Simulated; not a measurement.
# CsLuS2: elastic constants

Aim: the elastic tensor from the stress of slightly strained cells, and the moduli that follow. Runs: cell and atoms relaxed (PAW); reference run (PAW, LAPW and crystal datasets).

Program: an electronic-structure code. Level of theory: DFT PBEsol, frozen-core PAW, all-electron LAPW and all-electron PAW on datasets made for the crystal («crystal datasets»), scalar-relativistic unless said. These are calculated values, not measurements.

1 further run of the same task is left out (it didn't finish).

**1. The system as given**

The structure is trigonal, space group R-3m (No. 166). Conventional cell: a = 3.988 Å, b = 3.988 Å, c = 24.135 Å, α = 90.00°, β = 90.00°, γ = 120.00°. Cs (site symmetry -3m) is surrounded by 6 S at 3.47 Å. Lu (site symmetry -3m) has 6 S at 2.71 Å in its first shell of neighbours. S (site symmetry 3m) is surrounded by 3 Lu at 2.71 Å and 3 Cs at 3.47 Å.

Structure file:

```xyz
4
Lattice="1.9940 1.1512 8.0451 -1.9940 1.1512 8.0451 0.0000 -2.3025 8.0451" Properties=species:S:1:pos:R:3 pbc="T T T"
Cs    0.0000    0.0000    0.0000
Lu    0.0000    0.0000   12.0677
S     0.0000    0.0000   18.6828
S     0.0000    0.0000    5.4526
```

Cartesian axes are those of the input's lattice vectors. The structure goes back to a database entry.

**2. Cell and atoms relaxed, PAW**

Contents of input.yaml:

```yaml
crystal:
  lattice:
    - [1.99401521579, 1.15124522161, 8.0451293229]
    - [-1.99401521579, 1.15124522161, 8.0451293229]
    - [0.0, -2.30249044321, 8.0451293229]
  atoms:
    - { symbol: Cs, position: [0.0, 0.0, 0.0] }
    - { symbol: Lu, position: [0.5, 0.5, 0.5] }
    - { symbol: S, position: [0.77408323, 0.77408323, 0.77408323] }
    - { symbol: S, position: [0.22591677, 0.22591677, 0.22591677] }
kpoints:
  mp_grid: { grid: [8, 8, 8] }
scf:
  occupations: { method: fermi_dirac, width: 0.08 }
hamiltonian:
  xc: pbesol
  pseudopotentials: { kind: paw }
relax:
  f_tol: 0.002
  max_steps: 80
  cell: {}
output:
  forces: true
  stress: true
  write_density: true
  write_potential: true
  elf: true
  volumetric_format: npy
```

On the command line:

```
$ dft run input.yaml --threads 2 --pin off --max-ram 5120MiB --backend cpu --events-out ev --progress --plain --runs-dir out
```

The program printed (excerpt; [...] marks lines left out):

```text
[...]
Pseudopotentials: kind: paw
Pseudopotential: Cs, paw, valence charge 9, recommended cutoff 420 eV (normal), Cs.paw
Pseudopotential: Lu, paw, valence charge 25, recommended cutoff 420 eV (normal), Lu.paw
Pseudopotential: S, paw, valence charge 6, recommended cutoff 420 eV (normal), S.paw
Functional definition: PBEsol
[...]
Crystal: 4 atoms, lattice volume = 110.810 Å³
Basis set: ecut = 420 eV, 2193 PW (Γ), FFT grids on a1−a2, a2, −a2+a3, exchange–correlation on 54×120×54 points (8 copies of the dense FFT grid, shifted against one another)
Bands: 28, of which v1, the nominal top of the filled ones, is band 23 counted from 1 (22 counted from 0)
Symmetry: 12 space group operations
[...]
relax step   1: F+E_penalty+E_count = -21974.42710402 eV  Δ(F+E_penalty+E_count) = +0.000e0 eV  max|allowed force component| = 4.906e-2 eV/Å  Δτ_max = 0.0000 Å  P = -1.513 GPa  Ω = 110.810 Å³  (8 SCF iters, dr2 threshold 1.00e-7 eV, accepted)
[...]
relax step   2: F+E_penalty+E_count = -21974.44865717 eV  Δ(F+E_penalty+E_count) = -2.155e-2 eV  max|allowed force component| = 6.606e-2 eV/Å  Δτ_max = 0.0206 Å  P = +0.262 GPa  Ω = 106.560 Å³  energy of the carried Pulay correction = +4.380e-4 eV  (6 SCF iters, dr2 threshold 4.00e-7 eV, accepted)
[...]
SCF iter   5: F=-21974.448872 eV  HF=-21974.448872 eV  |F-HF|=8.48e-9  |Δ(HF+E_count)|=   1.63e-7  Δρ=8.76e-6  dr2=1.12e-7  ethr=6.46e-10  ⟨swp⟩=11.6  Hψ=17461  notcnv=0
[...]
```

**3. The log goes on: cell and atoms relaxed by PAW**

The log, continued:

```text
relax step   3: F+E_penalty+E_count = -21974.44887155 eV  Δ(F+E_penalty+E_count) = -2.144e-4 eV  max|allowed force component| = 5.767e-2 eV/Å  Δτ_max = 0.0123 Å  P = -0.072 GPa  Ω = 106.829 Å³  energy of the carried Pulay correction = +4.097e-4 eV  (5 SCF iters, dr2 threshold 2.97e-7 eV, accepted)
Crystal: 4 atoms, lattice volume = 106.911 Å³
iter 1 solved again at ethr=6.67e-8 eV; its pass at ethr=3.10e-3 eV (dr2=3.07e-5 eV) is discarded
SCF iter   1: F=—  HF=-21974.449300 eV  |F-HF|=—  |Δ(HF+E_count)|=         —  Δρ=1.83e-4  dr2=2.84e-5  ethr=6.67e-8  ⟨swp⟩=3.0  Hψ=12035  notcnv=0
preconditioner: auto → Resta (q_TF=auto, 2.371 Å⁻¹)  ε∞=6.1  [insulator: Δε(μ)=1.848 eV  Ē_g=9.834 eV  σ=0.080 eV  W_gap=1.00  n_scr=28 (ndim 8)  ℏωp=22.1 eV  f_vac=0.017  D(μ)=0.00/eV (n_scr^D=0)  ε∞_Penn≈6.1]
SCF iter   2: F=—  HF=-21974.449296 eV  |F-HF|=—  |Δ(HF+E_count)|=   3.51e-6  Δρ=1.05e-4  dr2=1.11e-5  ethr=6.17e-8  ⟨swp⟩=1.0  Hψ=1821  notcnv=0
SCF iter   3: F=—  HF=-21974.449297 eV  |F-HF|=—  |Δ(HF+E_count)|=   1.96e-7  Δρ=3.32e-5  dr2=9.44e-7  ethr=2.42e-8  ⟨swp⟩=2.0  Hψ=3083  notcnv=0
SCF iter   4: F=—  HF=-21974.449295 eV  |F-HF|=—  |Δ(HF+E_count)|=   1.45e-6  Δρ=1.53e-5  dr2=3.23e-7  ethr=4.52e-10  ⟨swp⟩=12.1  Hψ=19465  notcnv=0
SCF iter   5: F=-21974.449295 eV  HF=-21974.449295 eV  |F-HF|=2.08e-9  |Δ(HF+E_count)|=   2.78e-8  Δρ=3.89e-6  dr2=2.29e-8  ethr=4.52e-10  ⟨swp⟩=11.0  Hψ=15752  notcnv=0
SCF 4 converged in 5 iterations: F = -21974.449295 eV  dr2 = 2.29e-8
relax step   4: F+E_penalty+E_count = -21974.44929516 eV  Δ(F+E_penalty+E_count) = -4.236e-4 eV  max|allowed force component| = 6.611e-4 eV/Å  Δτ_max = 0.0069 Å  P = -0.007 GPa  Ω = 106.911 Å³  energy of the carried Pulay correction = +4.012e-4 eV  (5 SCF iters, dr2 threshold 2.08e-7 eV, accepted)
Initial wavefunctions: pseudopotential atomic-orbital guess (no wavefunctions were taken with the density)
iter 1 solved again at ethr=6.11e-8 eV; its pass at ethr=3.10e-3 eV (dr2=2.81e-5 eV) is discarded
SCF iter   1: F=—  HF=-21974.448930 eV  |F-HF|=—  |Δ(HF+E_count)|=         —  Δρ=2.29e-5  dr2=1.11e-7  ethr=6.11e-8  ⟨swp⟩=4.8  Hψ=17429  notcnv=0
preconditioner: auto → Resta (q_TF=auto, 2.371 Å⁻¹)  ε∞=6.1  [insulator: Δε(μ)=1.847 eV  Ē_g=9.833 eV  σ=0.080 eV  W_gap=1.00  n_scr=28 (ndim 8)  ℏωp=22.1 eV  f_vac=0.017  D(μ)=0.00/eV (n_scr^D=0)  ε∞_Penn≈6.1]
SCF iter   2: F=—  HF=-21974.448930 eV  |F-HF|=—  |Δ(HF+E_count)|=   1.56e-7  Δρ=1.81e-5  dr2=1.80e-7  ethr=2.41e-10  ⟨swp⟩=3.2  Hψ=4810  notcnv=0
SCF iter   3: F=—  HF=-21974.448930 eV  |F-HF|=—  |Δ(HF+E_count)|=   4.41e-8  Δρ=9.08e-6  dr2=2.38e-8  ethr=2.41e-10  ⟨swp⟩=3.0  Hψ=3754  notcnv=0
SCF iter   4: F=—  HF=-21974.448930 eV  |F-HF|=—  |Δ(HF+E_count)|=   8.27e-9  Δρ=2.69e-6  dr2=2.84e-9  ethr=5.18e-11  ⟨swp⟩=2.0  Hψ=3178  notcnv=0
SCF iter   5: F=—  HF=-21974.448930 eV  |F-HF|=—  |Δ(HF+E_count)|=   1.93e-9  Δρ=6.23e-7  dr2=2.61e-10  ethr=6.17e-12  ⟨swp⟩=2.2  Hψ=3319  notcnv=0
SCF iter   6: F=—  HF=-21974.448930 eV  |F-HF|=—  |Δ(HF+E_count)|=  1.86e-10  Δρ=1.32e-7  dr2=1.82e-11  ethr=1.00e-12  ⟨swp⟩=8.1  Hψ=14835  notcnv=0
SCF iter   7: F=-21974.448930 eV  HF=-21974.448930 eV  |F-HF|=7.28e-12  |Δ(HF+E_count)|=  7.28e-12  Δρ=3.67e-8  dr2=2.39e-12  ethr=1.00e-12  ⟨swp⟩=7.6  Hψ=11104  notcnv=0
SCF 5 converged in 7 iterations: F = -21974.448930 eV  dr2 = 2.39e-12
relax step   5: F+E_penalty+E_count = -21974.44893011 eV  Δ(F+E_penalty+E_count) = +3.650e-4 eV  max|allowed force component| = 7.806e-4 eV/Å  Δτ_max = 0.0000 Å  P = -0.009 GPa  Ω = 106.911 Å³  stress off target by 1.06e-2 GPa  SCF on the basis re-selected at this cell (its energy is not comparable with the rows above)  (7 SCF iters)
basis re-selected at this cell: Δ(F+E_penalty+E_count) = +3.650e-4 eV, ΔP = -0.002 GPa vs the last step (what re-selecting the basis moved, of the pressure what is left beyond the Pulay correction that the steps carried, after the strain that the cell walked since its last selection, with what the two solves' SCF thresholds leave and, on support functions, any second-order correction that the steps lacked; it is no measure of the basis error at this ecutwfc). This SCF's stress stands 1.06e-2 GPa from its target on what of the cell is left free (relax.cell.stress_tol is 5.00e-2 GPa) and its largest allowed force component is 7.81e-4 eV/Å (relax.f_tol is 2.00e-3 eV/Å): within both
SCF converged after 7 iterations
Free energy (F): -21974.448930 eV
Harris-Foulkes:  -21974.448930 eV  (|F-HF|=7.28e-12)
Internal energy: -21974.448929 eV  (E = F + TS)
E sigma→0 (E₀):  -21974.448930 eV
Entropy (-TS):   -0.000001 eV (-0.000 meV/atom)
Fermi energy:    8.856191 eV
--- Per-component energies (eV) ---
  E_band       = -105.330219
  E_kinetic    = 777.965612
  E_local      = -9801.226187  (includes V_loc(G=0)·N_el)
  E_nonlocal   = 669.790842
  E_hartree    = 4245.952729
  E_xc         = -584.604997
  E_vxc        = -562.618126  (∫ρ·V_xc dr)
  E_paw        = -13406.811892  (= ΣΔE_a)
  E_vpaw       = 318.852211  (= ΣTr[D̂ρ^β])
  E_aug_tail   = 0.000032  (compensation charges beyond the density's cutoff)
  E_ewald      = -3876.975295
  E_core_change = 1.460226  (= ΣΔE_core)
  E_smearing   = -0.000001  (= −TS)
  E_closure    = 0.000000  (closes the sum)
  Σ components = -21974.448930   (vs F -21974.448930, Δ=0.00e0)
--- Forces (eV/Å), atoms counted from 1 ---
  atom   1  Cs     0.00000000    -0.00000000     0.00000000
  atom   2  Lu    -0.00000000     0.00000000     0.00000000
  atom   3  S     -0.00000000    -0.00000000    -0.00078060
  atom   4  S      0.00000000     0.00000000     0.00078060
  max |Σ_I F_I| component: 2.31e-18 eV/Å
--- Stress (GPa, compression-positive) ---
       -0.008958       0.000000      -0.000000
        0.000000      -0.008958      -0.000000
       -0.000000      -0.000000      -0.010582
  P = ⅓ Tr σ = -0.0095 GPa (-0.095 kbar)
--- Band table (eV; the first three rows and the last of 65) ---
  k-point 0: bands = ["-46.9749", "-17.7321", "-17.6175", "-17.6175", "-13.3317", "-3.8829", "-3.2083", "0.2652", "0.6070", "0.6070", "4.2264", "4.2264", "4.2588", "4.2717", "4.2901", "4.2901", "4.3233", "4.6525", "6.1059", "6.1059", "7.7957", "7.9008", "7.9008", "10.6597", "11.5191", "11.5356", "11.5356", "13.1665"]
  k-point 1: bands = ["-46.9745", "-17.7280", "-17.6377", "-17.6218", "-13.2985", "-3.7776", "-3.1802", "0.2312", "0.3240", "0.5445", "4.2214", "4.2317", "4.2605", "4.2724", "4.2751", "4.2894", "4.3142", "4.8744", "5.9909", "6.1691", "7.1747", "7.6891", "7.7065", "11.0348", "11.3817", "11.8953", "12.1614", "12.6767"]
  k-point 2: bands = ["-46.9734", "-17.7182", "-17.6856", "-17.6323", "-13.2163", "-3.5115", "-3.1263", "-0.2668", "0.1908", "0.3996", "4.2135", "4.2434", "4.2509", "4.2723", "4.2803", "4.2885", "4.2966", "5.1341", "5.6913", "6.2686", "6.3031", "7.2921", "7.4565", "10.8017", "11.6495", "12.5650", "12.6040", "13.2434"]
  k-point 64: bands = ["-46.9749", "-17.7322", "-17.6175", "-17.6175", "-13.3311", "-4.0591", "-2.9167", "0.0279", "0.6066", "0.6066", "4.2240", "4.2255", "4.2255", "4.2707", "4.2900", "4.2900", "4.3233", "5.2636", "6.1454", "6.1454", "6.9595", "7.8060", "7.8060", "11.0583", "11.5778", "11.6210", "11.6210", "13.2100"]
--- Relaxed structure (4 steps of the walk, 4 accepted, 1 SCFs on fresh bases) ---
  F+E_penalty+E_count = -21974.44893011 eV   max|allowed force component| = 7.806e-4 eV/Å   (the final SCF, on the basis selected at the relaxed cell)
  cell:  # Å, volume = 106.9112 Å³
    - [1.9756137027000016, 1.1406211030701976, 7.90730269404819]
    - [-1.9756137027000016, 1.1406211030701976, 7.90730269404819]
    - [-7.848169174572332e-18, -2.28124220613548, 7.907302694048898]
  atoms:
    - { symbol: Cs, position: [-1.6171804762395337e-19, -1.6171804762395323e-19, -1.61718047624326e-19] }
    - { symbol: Lu, position: [0.4999999999999999, 0.4999999999999999, 0.5000000000000001] }
    - { symbol: S, position: [0.7730070364264751, 0.7730070364264751, 0.7730070364264753] }
    - { symbol: S, position: [0.2269929635735247, 0.2269929635735247, 0.22699296357352472] }
```

Wall time 17 s (2 threads of Intel Xeon 6975P-C (Granite Rapids), shared host); peak memory 0.59 GiB.

Relaxation path:

| step | energy from step 1 (eV/cell) | largest force component (eV/Å) | pressure (GPa) | volume (Å³) |
| --- | --- | --- | --- | --- |
| 1 | 0.0000 | 0.0491 | -1.51 | 110.81 |
| 2 | -0.0216 | 0.0661 | 0.26 | 106.56 |
| 3 | -0.0218 | 0.0577 | -0.07 | 106.83 |
| 4 | -0.0222 | 0.0007 | -0.01 | 106.91 |
| 5 | -0.0218 | 0.0008 | -0.01 | 106.91 |

Step 1 is the start. Step 5 repeats the geometry before on a plane-wave basis chosen anew for that cell, so the energy can jump there without any move; the table keeps such jumps.

| input's cell | before | after | change |
| --- | --- | --- | --- |
| a (Å) | 8.368 | 8.230 | -1.7 % |
| b (Å) | 8.368 | 8.230 | -1.7 % |
| c (Å) | 8.368 | 8.230 | -1.7 % |
| α (°) | 27.57 | 27.78 | +0.21° |
| β (°) | 27.57 | 27.78 | +0.21° |
| γ (°) | 27.57 | 27.78 | +0.21° |
| volume (Å³/atom) | 27.70 | 26.73 | -3.5 % |

The largest move, 0.03 Å, apart from the change of the cell, is shared by several atoms, S3 among them.

(Part 1 of 4 ends here.)
